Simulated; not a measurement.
**LiNbO3: interstitial N**

What does interstitial N do to the electrons of LiNbO3? The defect is relaxed in a supercell and its densities are compared with the perfect crystal's.

Program: an electronic-structure code. Level of theory: DFT PBE, scalar-relativistic, plane waves, PAW. These are calculated values, not measurements.

## Step 1: Starting point

Symmetry: R-3, No. 148, trigonal system. The conventional cell has a = 5.212 Å, b = 5.212 Å, c = 14.356 Å, α = 90.00°, β = 90.00°, γ = 120.00°. Li (site symmetry 3) has 3 O at 2.01 Å as nearest neighbours. Around Nb (site symmetry 3) lie 6 O at 1.92 to 2.06 Å. O (site symmetry 1) has 2 Nb at 1.92 to 2.06 Å and 1 Li at 2.01 Å as nearest neighbours.

Structure file:

```cif
data_structure
_symmetry_space_group_name_H-M 'R-3:H'
_symmetry_Int_Tables_number 148
_cell_length_a 5.2120
_cell_length_b 5.2120
_cell_length_c 14.3560
_cell_angle_alpha 90.000
_cell_angle_beta 90.000
_cell_angle_gamma 120.000
_cell_volume 337.73
loop_
_atom_site_label
_atom_site_type_symbol
_atom_site_symmetry_multiplicity
_atom_site_Wyckoff_symbol
_atom_site_fract_x
_atom_site_fract_y
_atom_site_fract_z
_atom_site_occupancy
Li1 Li 6 c 0.33333 0.66667 0.28767 1
Nb1 Nb 6 c 0.66667 0.33333 0.18763 1
O1 O 18 f 0.35867 0.03833 0.09533 1
```

The runs take a perfect supercell of 40 atoms; the defect goes to fractional position (0.000, 0.500, 0.500).

## Step 2: The perfect supercell

Input file input.yaml:

```yaml
crystal:
  lattice:
    - [-5.212, -3.00915, 4.785333]
    - [5.212, -3.00915, 4.785333]
    - [0.0, 6.018299, 4.785333]
  atoms:
    - { symbol: Li, position: [0.379, 0.379, 0.379] }
    - { symbol: Li, position: [0.879, 0.879, 0.379] }
    - { symbol: Li, position: [0.879, 0.379, 0.879] }
    - { symbol: Li, position: [0.379, 0.879, 0.879] }
    - { symbol: Li, position: [0.621, 0.121, 0.121] }
    - { symbol: Li, position: [0.121, 0.621, 0.121] }
    - { symbol: Li, position: [0.121, 0.121, 0.621] }
    - { symbol: Li, position: [0.621, 0.621, 0.621] }
    - { symbol: Nb, position: [0.1457, 0.1457, 0.1457] }
    - { symbol: Nb, position: [0.6457, 0.6457, 0.1457] }
    - { symbol: Nb, position: [0.6457, 0.1457, 0.6457] }
    - { symbol: Nb, position: [0.1457, 0.6457, 0.6457] }
    - { symbol: Nb, position: [0.8543, 0.3543, 0.3543] }
    - { symbol: Nb, position: [0.3543, 0.8543, 0.3543] }
    - { symbol: Nb, position: [0.3543, 0.3543, 0.8543] }
    - { symbol: Nb, position: [0.8543, 0.8543, 0.8543] }
    - { symbol: O, position: [0.084, 0.3855, 0.2445] }
    - { symbol: O, position: [0.584, 0.8855, 0.2445] }
    - { symbol: O, position: [0.584, 0.3855, 0.7445] }
    - { symbol: O, position: [0.084, 0.8855, 0.7445] }
    - { symbol: O, position: [0.2445, 0.084, 0.3855] }
    - { symbol: O, position: [0.7445, 0.584, 0.3855] }
    - { symbol: O, position: [0.7445, 0.084, 0.8855] }
    - { symbol: O, position: [0.2445, 0.584, 0.8855] }
    - { symbol: O, position: [0.3855, 0.2445, 0.084] }
    - { symbol: O, position: [0.8855, 0.7445, 0.084] }
    - { symbol: O, position: [0.8855, 0.2445, 0.584] }
    - { symbol: O, position: [0.3855, 0.7445, 0.584] }
    - { symbol: O, position: [0.916, 0.1145, 0.2555] }
    - { symbol: O, position: [0.416, 0.6145, 0.2555] }
    - { symbol: O, position: [0.416, 0.1145, 0.7555] }
    - { symbol: O, position: [0.916, 0.6145, 0.7555] }
    - { symbol: O, position: [0.7555, 0.416, 0.1145] }
    - { symbol: O, position: [0.2555, 0.916, 0.1145] }
    - { symbol: O, position: [0.2555, 0.416, 0.6145] }
    - { symbol: O, position: [0.7555, 0.916, 0.6145] }
    - { symbol: O, position: [0.6145, 0.2555, 0.416] }
    - { symbol: O, position: [0.1145, 0.7555, 0.416] }
    - { symbol: O, position: [0.1145, 0.2555, 0.916] }
    - { symbol: O, position: [0.6145, 0.7555, 0.916] }
basis:
  ecutwfc: 420
  fft_grid_basis: typed
kpoints:
  mp_grid: { grid: [3, 3, 3] }
hamiltonian:
  xc: pbe
  pseudopotentials: { kind: paw }
scf:
  occupations: { method: gaussian, width: 0.05 }
output:
  forces: true
  stress: false
  eigenvalues: true
  bader: false
  write_density: true
  volumetric_format: npy
```

Command:

```
> dft run input.yaml --threads 4 --pin off --max-ram 10240MiB --backend cpu --events-out ev --progress --plain --runs-dir out
```

Log (excerpt; [...] marks lines left out):

```text
Warning: RAYON_NUM_THREADS=4 ignored (pool sized by the plan → 4); use --threads N
[...]
Pseudopotentials: kind: paw
Pseudopotential: Li, paw, valence charge 3, recommended cutoff 420 eV (normal), Li.paw
Pseudopotential: Nb, paw, valence charge 13, recommended cutoff 420 eV (normal), Nb.paw
Pseudopotential: O, paw, valence charge 6, recommended cutoff 420 eV (normal), O.paw
Functional definition: PBE
[...]
Crystal: 40 atoms, lattice volume = 450.310 Å³
Basis set: ecut = 420 eV, 8769 PW (Γ), exchange–correlation on 108×108×108 points (8 copies of the dense FFT grid, shifted against one another)
Bands: 176, of which v1, the nominal top of the filled ones, is band 136 counted from 1 (135 counted from 0)
[...]
SCF iter   7: F=-51715.499130 eV  HF=-51715.499130 eV  |F-HF|=7.15e-9  |Δ(HF+E_count)|=   8.53e-8  Δρ=1.58e-6  dr2=1.32e-8  ethr=3.68e-11  ⟨swp⟩=8.0  Hψ=3541  notcnv=0
[...]
SCF converged after 7 iterations
Free energy (F): -51715.499130 eV
[...]
E sigma→0 (E₀):  -51715.499130 eV
Fermi energy:    8.378673 eV
[...]
--- Forces (eV/Å), atoms counted from 1 ---
  atom   1  Li     0.00000000     0.00000001    -0.28672691
  atom   2  Li     0.00000000     0.00000001    -0.28672691
  atom   3  Li     0.00000000     0.00000001    -0.28672691
  atom   4  Li     0.00000000     0.00000001    -0.28672691
  atom   5  Li    -0.00000000    -0.00000001     0.28672691
  atom   6  Li    -0.00000000    -0.00000001     0.28672691
  atom   7  Li    -0.00000000    -0.00000001     0.28672691
  atom   8  Li    -0.00000000    -0.00000001     0.28672691
[...]
--- Band table (eV; the first three rows and the last of 6) ---
[...]
```

Run time: 14 s. Hardware: 4 threads of Arm Neoverse N1, shared host; peak memory 1.9 GiB.

(Continued in part 2 of 4.)
